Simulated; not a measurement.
# La3ScAl8 (R3m): melt, quench and glass, part 2 of 4

Aim: pack the atoms of La3ScAl8 (R3m) at random at 1.08 times the crystal's volume, melt them at 2760 K, quench, and relax to a glass.

DFT PBEsol, scalar-relativistic, plane waves, PAW. The steps go on from the part before.

## Step 7: Snapshots as a file

Positions (Å) and forces (eV/Å):

```xyz
12
Lattice="6.469 0.000 0.000 0.000 6.469 0.000 0.000 0.000 6.469" Properties=species:S:1:pos:R:3:forces:R:3 pbc="T T T" time_fs=90.0 T=2270 dE=4.4493
Al    1.794    1.955    0.402   -2.518   -1.103    0.515
Al    5.206    5.097    3.426    0.206    0.296   -0.099
Al    2.606    0.090    4.610   -0.485    2.207    0.235
Al    5.993    1.781    4.619    1.615   -1.276   -0.316
Al    0.125    5.870   -0.855    1.913   -0.971   -0.749
Al   -0.151    4.024    1.097   -0.437    0.073    0.694
Al    6.252    1.337    1.943   -0.236    0.274   -0.217
Al    4.039    1.984    2.975    0.345   -1.231   -1.509
La    2.130    5.782    1.922   -0.963   -0.575   -1.688
La    1.984    3.614    4.169   -3.837    0.530   -1.612
La    3.968    3.199    5.956    3.786    0.268    2.641
Sc    4.361    6.479    6.399    0.612    1.508    2.105
12
Lattice="6.469 0.000 0.000 0.000 6.469 0.000 0.000 0.000 6.469" Properties=species:S:1:pos:R:3:forces:R:3 pbc="T T T" time_fs=180.0 T=2357 dE=5.9568
Al    1.019    1.372    0.083    0.670   -0.307   -4.338
Al    4.867    5.490    3.208    0.313   -1.852   -0.171
Al    3.116    0.687    4.332   -2.436   -2.414    4.258
Al    6.245    0.818    4.209    0.321    0.689    2.997
Al   -0.280    5.009   -0.586    2.976    2.070   -1.848
Al    0.711    3.626    1.222   -1.262   -1.290   -0.650
Al    6.551    1.548    2.063   -3.035    0.379    1.746
Al    3.899    1.798    2.720    2.559    2.967   -4.089
La    1.950    5.749    1.878    1.474    0.854    1.085
La    1.903    3.784    4.427   -0.973    0.052   -1.340
La    4.366    3.222    6.007   -0.591   -3.294    1.795
Sc    4.418    6.514    6.690   -0.016    2.146    0.555
12
Lattice="6.469 0.000 0.000 0.000 6.469 0.000 0.000 0.000 6.469" Properties=species:S:1:pos:R:3:forces:R:3 pbc="T T T" time_fs=270.0 T=2819 dE=3.3560
Al    0.942    1.292    0.000   -0.381   -0.359   -0.730
Al    5.380    4.956    2.892   -0.466    0.196    0.437
Al    2.672    0.688    4.374    0.407    0.391    1.150
Al    5.324    1.203    4.476    1.108   -1.665   -0.794
Al   -0.255    5.510   -0.754    1.249    1.788   -1.025
Al    0.619    3.730    0.876   -0.007   -1.421    0.147
Al    6.046    1.855    2.265   -0.307   -0.361   -0.503
Al    3.025    2.069    2.186    0.638    0.506    0.246
La    1.999    5.667    1.974    0.229    1.269    0.112
La    1.496    3.762    4.175    0.927    0.028    0.606
La    4.657    3.293    6.157   -4.437   -0.507    0.939
Sc    4.215    6.728    6.988    1.040    0.133   -0.586
12
Lattice="6.469 0.000 0.000 0.000 6.469 0.000 0.000 0.000 6.469" Properties=species:S:1:pos:R:3:forces:R:3 pbc="T T T" time_fs=360.0 T=2687 dE=4.9355
Al    0.518    1.243    0.132    1.608    1.994    0.356
Al    4.818    5.372    3.047    1.148   -0.587    0.796
Al    2.876    0.659    4.627    0.196    0.363    0.036
Al    5.786    1.410    4.424   -1.894    0.918    0.182
Al   -0.302    5.869   -1.112    1.122   -4.313   -0.174
Al    0.426    3.954    1.339   -0.654    1.713   -2.355
Al    5.987    2.170    2.295   -2.306   -2.151   -0.687
Al    2.717    2.027    2.214    1.468    2.436    1.152
La    2.215    5.974    1.803   -1.420   -1.520   -0.585
La    1.170    3.697    4.332    2.742    0.470   -0.763
La    4.134    3.451    6.303    0.343   -0.329    0.144
Sc    4.589    6.806    6.911   -2.353    1.006    1.898
12
Lattice="6.469 0.000 0.000 0.000 6.469 0.000 0.000 0.000 6.469" Properties=species:S:1:pos:R:3:forces:R:3 pbc="T T T" time_fs=450.0 T=2876 dE=4.4819
Al    0.545    1.360   -0.054    0.535    0.034    0.259
Al    4.491    4.794    3.408    1.214    0.894   -0.924
Al    2.482    0.828    4.547    1.560   -1.218    0.406
Al    5.544    1.259    4.497   -1.019    0.447   -2.043
Al   -0.481    5.484   -1.094   -0.276    1.095    0.036
Al    0.091    3.978    0.752    0.564    0.443    2.104
Al    5.988    1.912    2.204    0.282    0.765    0.925
Al    3.121    2.465    2.553    1.059   -1.687   -0.421
La    2.071    6.060    1.716   -1.464   -0.837    1.641
La    1.353    3.469    4.545   -0.661    2.710   -2.794
La    3.988    3.556    6.294   -0.594    0.261    0.141
Sc    4.404    7.382    6.817   -1.200   -2.908    0.671
12
Lattice="6.469 0.000 0.000 0.000 6.469 0.000 0.000 0.000 6.469" Properties=species:S:1:pos:R:3:forces:R:3 pbc="T T T" time_fs=540.0 T=3033 dE=3.9000
Al    0.578    1.458   -0.651   -1.421   -2.475    2.043
Al    4.994    4.586    2.844   -0.719   -1.482    0.092
Al    3.024   -0.131    4.826    0.776    1.220    1.010
Al    5.417    1.544    3.822   -0.151   -0.970    1.630
Al   -0.811    5.477   -1.497    1.348    1.843    0.017
Al   -0.050    4.971    0.866   -1.659   -2.655   -3.023
Al    6.532    2.348    1.929    0.740    0.261   -1.902
Al    3.038    1.727    2.904    0.791    1.359   -0.773
La    1.905    5.853    1.998    1.526    1.390    2.207
La    1.632    3.643    4.719   -0.779    1.939   -2.807
La    4.100    3.413    6.363   -0.002   -2.325    1.309
Sc    4.691    6.836    7.146   -0.451    1.895    0.197
12
Lattice="6.469 0.000 0.000 0.000 6.469 0.000 0.000 0.000 6.469" Properties=species:S:1:pos:R:3:forces:R:3 pbc="T T T" time_fs=630.0 T=2466 dE=2.6748
Al    0.923    0.932   -0.785   -1.274   -1.256    0.352
Al    5.044    4.014    2.414    0.435    0.575    1.620
Al    3.466    0.765    4.622   -1.025   -0.197    0.206
Al    5.912    1.818    3.418    0.653    0.768    0.330
Al   -0.961    6.066   -2.362    0.966   -2.662    1.052
Al   -0.371    4.873    0.078    1.901    1.416   -1.282
Al    6.992    2.719    1.111   -0.376   -1.506    0.329
Al    2.986    2.177    2.326   -0.093   -0.965    1.993
La    1.979    5.543    2.244   -1.589    2.434   -1.183
La    1.481    3.750    4.505    0.374    0.725    0.540
La    3.923    3.151    6.418    0.093   -0.059   -3.090
Sc    4.817    6.786    7.737   -0.064    0.727   -0.865
12
Lattice="6.469 0.000 0.000 0.000 6.469 0.000 0.000 0.000 6.469" Properties=species:S:1:pos:R:3:forces:R:3 pbc="T T T" time_fs=720.0 T=3070 dE=3.7505
Al    0.704    0.943   -0.919    0.755    0.276    0.058
Al    5.230    4.077    2.672   -0.293   -1.017   -0.274
Al    3.314    0.280    5.434   -0.069   -0.222   -1.110
Al    6.655    1.812    3.176   -1.794   -0.581   -1.330
Al   -0.847    6.069   -2.259   -1.347   -0.288    0.037
Al   -0.038    5.194    0.182    2.000   -3.997   -2.113
Al    7.047    2.778    0.766   -0.055   -0.418    1.233
Al    3.500    1.596    2.494    0.755    2.426    1.968
La    1.998    5.729    2.483   -0.300   -0.024   -1.248
La    1.568    3.746    4.616    0.324    0.755   -0.739
La    3.801    3.312    6.122    3.236   -0.368    0.767
Sc    5.276    6.876    7.417   -3.211    3.458    2.753
```

## Step 8: The quench, with velocities drawn anew

input.yaml reads:

```yaml
crystal:
  lattice:
    - [6.4691315788, 0.0, 0.0]
    - [0.0, 6.4691315788, 0.0]
    - [0.0, 0.0, 6.4691315788]
  atoms:
    - { symbol: Al, position: [0.1088278726, 0.1458095777, 0.857934086] }
    - { symbol: Al, position: [0.8084095018, 0.6302799774, 0.4130849323] }
    - { symbol: Al, position: [0.512265237, 0.0432722495, 0.8400600975] }
    - { symbol: Al, position: [0.0287557833, 0.2801570494, 0.4909315274] }
    - { symbol: Al, position: [0.8691414934, 0.9381361631, 0.6508756159] }
    - { symbol: Al, position: [0.9940491522, 0.8029387229, 0.0281654854] }
    - { symbol: Al, position: [0.0893739947, 0.4294325301, 0.1183471036] }
    - { symbol: Al, position: [0.5410925129, 0.2467859936, 0.3854999907] }
    - { symbol: La, position: [0.3088240908, 0.8856560313, 0.3837626225] }
    - { symbol: La, position: [0.2423982755, 0.5791228259, 0.7136196307] }
    - { symbol: La, position: [0.5875877213, 0.5119978202, 0.9463326139] }
    - { symbol: Sc, position: [0.8155099945, 0.0629702453, 0.1464975264] }
basis:
  ecutwfc: 420
kpoints:
  mp_grid: { grid: [1, 1, 1] }
hamiltonian:
  xc: pbesol
scf:
  occupations: { method: gaussian, width: 0.1 }
  convergence: { dr2_threshold: 1.0e-06 }
output:
  forces: true
  stress: true
  eigenvalues: true
md:
  timestep: 3.0
  n_steps: 240
  ensemble: nvt_langevin
  friction: 0.04
  temperature: 2760
  initial_velocities: maxwell_boltzmann
  seed: 9335
  temperature_schedule: [{ n_steps: 240, end_temperature: 300 }]
```

Started as:

```console
dft run input.yaml --threads 8 --pin off --max-ram 14336MiB --backend cpu --events-out ev --progress --plain --runs-dir out
```

The log of the run (excerpt; [...] marks lines left out):

```text
Warning: md: disabling space-group detection — thermal motion breaks the input geometry's symmetry, so no spatial operation reduces the k-mesh or symmetrises the density; time reversal is kept, so that k and −k are solved as one point where they differ and the mesh holds both, and exact [...]
Warning: scf.convergence.dr2_threshold = 1e-6 eV is looser than this run's default, which is 1e-7 eV or tighter. The error in the forces grows as the threshold's square root, so leave the key out unless less accurate forces are enough
Warning: output.stress: scf.convergence.dr2_threshold = 1e-6 eV is looser than the 1.2e-9 eV advised for a printed stress (1e-10 eV for each atom of the cell: 12). What an SCF threshold leaves in a stress goes as its square root, and in the free energy as the threshold itself, and one [...]
Warning: RAYON_NUM_THREADS=8 ignored (pool sized by the plan → 8); use --threads N
[...]
md step     0: t =     0.00 fs  T =  2530.0 K (target 2760.0 K)  F+E_penalty+E_count = -24792.66114257 eV  E_kin = 3.924334 eV  P_inst = 6.1551 GPa  (8 SCF iters)
[...]
md step    10: t =    30.00 fs  T =  3412.4 K (target 2662.6 K)  F+E_penalty+E_count = -24793.17815516 eV  E_kin = 5.293065 eV  P_inst = 6.3913 GPa  (7 SCF iters)
[...]
md step    20: t =    60.00 fs  T =  1914.8 K (target 2560.1 K)  F+E_penalty+E_count = -24794.16285391 eV  E_kin = 2.970029 eV  P_inst = 3.8482 GPa  (6 SCF iters)
[...]
md step    30: t =    90.00 fs  T =  2040.7 K (target 2457.6 K)  F+E_penalty+E_count = -24794.50342544 eV  E_kin = 3.165351 eV  P_inst = 2.8974 GPa  (6 SCF iters)
[...]
md step    39: t =   117.00 fs  T =  2696.1 K (target 2365.4 K)  F+E_penalty+E_count = -24793.33352927 eV  E_kin = 4.181937 eV  P_inst = 5.6182 GPa  (5 SCF iters)
md step    40: t =   120.00 fs  T =  2979.0 K (target 2355.1 K)  F+E_penalty+E_count = -24793.35161626 eV  E_kin = 4.620767 eV  P_inst = 5.7550 GPa  (6 SCF iters)
```

## Step 9: The output, continued: quench, thermostat set-point from 2760 to 300 K

Output, continued (excerpt; [...] marks lines left out):

```text
md step    41: t =   123.00 fs  T =  2916.8 K (target 2344.9 K)  F+E_penalty+E_count = -24793.46021509 eV  E_kin = 4.524274 eV  P_inst = 5.5456 GPa  (5 SCF iters)
[...]
md step    69: t =   207.00 fs  T =  2013.1 K (target 2057.9 K)  F+E_penalty+E_count = -24794.90761397 eV  E_kin = 3.122495 eV  P_inst = 4.4675 GPa  (6 SCF iters)
[...]
md step   125: t =   375.00 fs  T =  1134.5 K (target 1483.9 K)  F+E_penalty+E_count = -24795.40631131 eV  E_kin = 1.759670 eV  P_inst = 2.3175 GPa  (5 SCF iters)
[...]
md step   152: t =   456.00 fs  T =  1568.0 K (target 1207.1 K)  F+E_penalty+E_count = -24795.43099609 eV  E_kin = 2.432154 eV  P_inst = 3.1189 GPa  (4 SCF iters)
md step   153: t =   459.00 fs  T =  1413.0 K (target 1196.9 K)  F+E_penalty+E_count = -24795.40138335 eV  E_kin = 2.191794 eV  P_inst = 3.0514 GPa  (4 SCF iters)
```

## Step 10: The output, continued: quench, thermostat set-point from 2760 to 300 K

The log, continued (excerpt; [...] marks lines left out):

```text
md step   154: t =   462.00 fs  T =  1496.5 K (target 1186.6 K)  F+E_penalty+E_count = -24795.37790160 eV  E_kin = 2.321228 eV  P_inst = 3.1243 GPa  (5 SCF iters)
[...]
md step   175: t =   525.00 fs  T =  1090.0 K (target 971.4 K)  F+E_penalty+E_count = -24795.90258183 eV  E_kin = 1.690651 eV  P_inst = 2.1212 GPa  (4 SCF iters)
[...]
  atom   7  Al     0.20137472     0.40458460    -0.68481248
  atom   8  Al    -0.35987966    -0.39445611    -0.34038107
[...]
--- Stress (GPa, compression-positive) ---
       -2.217221      -1.435298       3.746305
       -1.435298      -0.822593       1.231739
        3.746305       1.231739       4.003678
  P = ⅓ Tr σ = 0.3213 GPa (3.213 kbar)
--- Band table (eV) ---
[...]
--- MD trajectory: 240 steps, t = 0.0 → 720.0 fs ---
  final state: T = 303.7 K   F+E_penalty+E_count = -24797.18613507 eV   E_kin = 0.471127 eV
```

Wall time 94 s (8 threads of Intel Xeon Platinum 8375C at 2.90GHz (Ice Lake), shared host); peak memory 0.5 GiB.

## Step 11: Frames and traces

One step in 10; energies are changes from step 0; msd is the mean square displacement from the start, the centre of mass held:

```tsv
time (fs)	T (K)	potential energy change (meV/atom)	pressure (GPa)	msd Sc (Å²)	msd Al (Å²)	msd La (Å²)
0.0	2530	0.0	6.2	0.000	0.000	0.000
30.0	3412	-43.1	6.4	0.068	0.131	0.012
60.0	1915	-125.1	3.8	0.026	0.279	0.046
90.0	2041	-153.5	2.9	0.130	0.378	0.069
120.0	2979	-57.5	5.8	0.320	0.425	0.119
150.0	3298	-197.1	4.0	0.413	0.360	0.202
180.0	2467	-193.3	4.6	0.768	0.331	0.303
210.0	2181	-196.5	4.5	0.785	0.343	0.429
240.0	1571	-184.4	5.1	0.784	0.428	0.516
270.0	1051	-107.5	5.3	0.865	0.586	0.634
300.0	1230	-142.7	4.6	0.764	0.625	0.678
330.0	1388	-176.5	2.8	0.501	0.539	0.556
360.0	1621	-241.7	1.8	0.521	0.492	0.442
390.0	1220	-221.9	2.5	0.718	0.396	0.437
420.0	1152	-204.2	3.7	1.116	0.409	0.465
450.0	1795	-236.7	3.3	1.293	0.514	0.504
480.0	1021	-214.3	3.3	0.932	0.669	0.458
510.0	830	-232.1	2.7	0.720	0.673	0.439
540.0	780	-285.0	1.6	0.539	0.609	0.449
570.0	812	-293.6	1.7	0.612	0.533	0.429
600.0	744	-275.8	1.8	0.492	0.539	0.377
630.0	665	-292.7	1.9	0.449	0.539	0.364
660.0	564	-357.8	1.0	0.441	0.506	0.414
690.0	455	-361.0	0.8	0.403	0.486	0.450
720.0	304	-377.1	0.5	0.457	0.421	0.441
```

time (fs), T (K) and a bar:
```
      0.0       2530 #####################
     30.0       3412 ##############################
     63.0       2319 ###################
     93.0       2571 ######################
    126.0       2904 #########################
    156.0       2773 ########################
    189.0       1973 ################
    219.0       2072 #################
    249.0       1930 ################
    282.0       2017 #################
    312.0       1458 ###########
    345.0       1552 ############
    375.0       1134 ########
    408.0        847 #####
    438.0       1192 #########
    471.0       1593 ############
    501.0        847 #####
    531.0        801 #####
    564.0        922 ######
    594.0        891 ######
    627.0        735 ####
    657.0        618 ###
    690.0        455 #
    720.0        304
```

Pair distribution over the second half of the run:

```tsv
r (Å)	g Al–Al	g Al–La	g La–La
0.68	0.00	0.00	0.00
0.84	0.00	0.00	0.00
1.00	0.00	0.00	0.00
1.16	0.00	0.00	0.00
1.32	0.00	0.00	0.00
1.48	0.00	0.00	0.00
1.64	0.00	0.00	0.00
1.80	0.00	0.00	0.00
1.96	0.00	0.00	0.00
2.12	0.01	0.00	0.00
2.28	0.42	0.00	0.00
2.44	1.98	0.00	0.00
2.60	4.42	0.00	0.00
2.76	3.08	0.45	0.32
2.92	1.20	2.20	1.72
3.08	0.41	2.71	1.77
```

First peaks of g(r) (not always the tallest), and, where a minimum follows, the mean number of second-named atoms round a first-named one up to the next minimum:

```tsv
pair	peak (Å)	height	minimum (Å)	neighbours
Al–Al	2.60	4.4	-	-
```

## Step 12: Frames from the trajectory

Extended XYZ, with forces in eV/Å:

```xyz
12
Lattice="6.469 0.000 0.000 0.000 6.469 0.000 0.000 0.000 6.469" Properties=species:S:1:pos:R:3:forces:R:3 pbc="T T T" time_fs=90.0 T=2041 dE=-1.8423
Al    0.688    0.742    5.920   -1.587    1.545   -0.430
Al    5.438    4.233    2.263    0.693   -0.972    0.147
Al    2.982    0.618    5.226    2.491   -0.458    0.174
Al    0.239    1.859    3.452   -2.630   -1.422    0.490
Al    5.155    5.666    4.207    0.138    1.790    1.072
Al    6.445    4.919   -0.104   -0.642    0.844    1.551
Al    1.052    2.763    1.330   -0.265   -0.317   -1.167
Al    3.825    2.326    3.232    0.727   -1.488   -1.256
La    2.183    6.108    2.348   -0.901    0.538   -1.546
La    1.712    3.888    4.624    2.215    0.600   -0.367
La    4.127    3.194    6.245    0.051   -0.551    0.744
Sc    5.153    0.587    1.248   -0.291   -0.108    0.589
12
Lattice="6.469 0.000 0.000 0.000 6.469 0.000 0.000 0.000 6.469" Properties=species:S:1:pos:R:3:forces:R:3 pbc="T T T" time_fs=180.0 T=2467 dE=-2.3191
Al    0.763    0.592    5.625   -0.477    1.468    0.668
Al    5.669    3.701    2.616   -1.110    2.730   -0.352
Al    3.230   -0.053    6.093    0.477    0.770   -1.268
Al   -0.160    1.822    3.643    1.843   -2.335    1.520
Al    5.385    5.686    4.595   -0.479   -0.013   -0.449
Al    6.707    4.860    0.220   -0.404   -0.617    0.671
Al    0.893    2.335    1.215   -0.725    0.953   -0.688
Al    3.914    1.714    3.483   -0.705    0.541    0.518
La    1.868    6.419    2.343    0.363   -2.240    0.063
La    2.101    3.701    4.724   -1.825    0.262   -1.847
La    4.194    3.366    6.539    0.828   -1.989    0.809
Sc    4.959   -0.018    1.763    2.214    0.471    0.355
12
Lattice="6.469 0.000 0.000 0.000 6.469 0.000 0.000 0.000 6.469" Properties=species:S:1:pos:R:3:forces:R:3 pbc="T T T" time_fs=270.0 T=1051 dE=-1.2896
Al    0.514    0.581    6.302    0.506   -0.427   -0.115
Al    6.030    3.995    3.151   -2.309   -2.280   -3.047
Al    3.104   -0.408    5.925    0.159    0.865    0.286
Al   -0.088    1.482    4.224    1.426    2.412   -1.408
Al    5.532    5.689    4.631   -1.005    0.020    2.407
Al    6.736    4.519    0.346   -0.509    2.011   -0.487
Al    0.869    2.462    1.259   -0.543   -0.410    1.839
Al    4.038    1.425    4.011   -1.512    0.220   -0.246
La    1.898    6.521    2.336    1.462   -2.143    0.650
La    2.057    3.732    4.148    2.627   -0.172    1.416
La    3.995    3.156    6.895    0.230   -0.713    0.002
Sc    5.187   -0.078    2.035   -0.532    0.615   -1.298
12
Lattice="6.469 0.000 0.000 0.000 6.469 0.000 0.000 0.000 6.469" Properties=species:S:1:pos:R:3:forces:R:3 pbc="T T T" time_fs=360.0 T=1621 dE=-2.9001
Al    0.533    0.917    6.198   -0.153    0.122    0.374
Al    5.491    4.106    2.579   -0.341   -1.366   -0.411
Al    3.147   -0.180    5.767   -0.232    0.522    0.648
Al   -0.420    1.564    4.037    1.812    0.921   -0.454
Al    5.367    5.432    4.595    0.342    1.116    0.893
Al    6.678    4.779    0.313   -0.481    0.019   -0.728
Al    1.036    2.608    1.670   -1.174   -0.750   -0.329
Al    3.699    1.574    3.756   -0.564    0.403    0.115
La    1.820    6.316    2.376   -0.252    0.078   -1.297
La    1.933    3.913    4.202   -1.009   -0.424    1.707
La    3.906    2.947    6.695    0.433    0.701   -0.245
Sc    4.841    0.310    1.731    1.618   -1.341   -0.273
12
Lattice="6.469 0.000 0.000 0.000 6.469 0.000 0.000 0.000 6.469" Properties=species:S:1:pos:R:3:forces:R:3 pbc="T T T" time_fs=450.0 T=1795 dE=-2.8408
Al    0.497    0.953    6.144    0.665   -0.876    0.218
Al    5.260    3.686    3.025    0.239    0.096   -0.904
Al    3.278   -0.182    5.946   -0.289    0.441   -0.111
Al   -0.121    1.564    3.878    0.388    0.050    0.691
Al    5.825    5.537    4.876   -0.623    0.252    0.168
Al    6.904    4.534    0.538   -0.679    0.845   -0.252
Al    0.736    2.274    1.594   -0.179    0.729    0.735
Al    3.780    1.656    4.006    0.537   -1.476   -0.715
La    1.981    6.309    2.395    0.422    0.661   -0.766
La    1.970    3.879    4.006   -0.452   -0.481    2.055
La    4.093    3.118    6.654   -0.100   -0.270    0.561
Sc    5.060   -0.108    2.180    0.070    0.029   -1.681
12
Lattice="6.469 0.000 0.000 0.000 6.469 0.000 0.000 0.000 6.469" Properties=species:S:1:pos:R:3:forces:R:3 pbc="T T T" time_fs=540.0 T=780 dE=-3.4204
Al    1.004    0.640    6.304   -1.338    1.012   -0.253
Al    5.039    3.723    3.023    0.736   -0.191   -0.935
Al    3.344   -0.068    5.790    1.028   -0.529    0.764
Al   -0.221    1.651    4.388    2.537    0.065    0.379
Al    5.761    5.461    4.755   -0.073    0.844    0.875
Al    6.966    4.526    0.522   -0.383   -0.391   -0.623
Al    0.662    2.246    1.874   -0.595    0.168   -0.310
Al    4.022    1.486    3.969   -1.371   -0.445   -1.614
La    2.196    6.289    2.333    0.207   -0.475   -0.451
La    2.000    3.877    4.228   -0.496   -0.723    1.217
La    3.964    3.033    6.738    0.373   -0.100    0.323
Sc    5.410   -0.125    1.835   -0.625    0.765    0.627
12
Lattice="6.469 0.000 0.000 0.000 6.469 0.000 0.000 0.000 6.469" Properties=species:S:1:pos:R:3:forces:R:3 pbc="T T T" time_fs=630.0 T=665 dE=-3.5125
Al    0.853    0.872    6.402    1.289   -1.481    1.109
Al    5.288    3.672    2.957    0.203    0.214    0.243
Al    3.457   -0.208    5.896   -0.730    0.253    0.589
Al   -0.050    1.745    4.537    0.370    0.589   -2.381
Al    5.769    5.639    4.889   -0.150    0.055   -1.191
Al    6.913    4.602    0.370   -0.030   -0.278    1.113
Al    0.830    2.275    1.864   -0.573    0.675    1.180
Al    4.198    1.362    3.998   -1.600    0.054   -1.372
La    2.240    6.187    2.395   -0.269   -0.208   -0.932
La    1.927    3.865    4.436    1.130   -0.665   -0.158
La    4.035    2.943    6.796    0.326   -0.066    0.455
Sc    5.347   -0.170    1.788    0.032    0.859    1.343
12
Lattice="6.469 0.000 0.000 0.000 6.469 0.000 0.000 0.000 6.469" Properties=species:S:1:pos:R:3:forces:R:3 pbc="T T T" time_fs=720.0 T=304 dE=-4.5250
Al    0.775    0.747    6.414   -0.149    0.480   -0.495
Al    5.447    3.715    3.091    0.153    0.778   -0.439
Al    3.429    0.221    5.882    0.047   -0.369   -0.103
Al    0.043    1.534    4.165    0.287   -0.020    0.794
Al    5.742    5.553    4.961   -0.555    0.566   -0.428
Al    6.762    4.443    0.545   -0.190    0.310    0.205
Al    0.867    2.328    1.963    0.201    0.405   -0.685
Al    4.001    1.663    3.790   -0.360   -0.394   -0.340
La    2.143    6.209    2.275    0.956   -0.588    0.513
La    2.128    3.989    4.550   -0.580   -0.780    0.555
La    4.059    2.962    6.905    0.328    0.564    0.196
Sc    5.322    0.081    1.948   -0.139   -0.951    0.227
```

(Continued in part 3 of 4.)
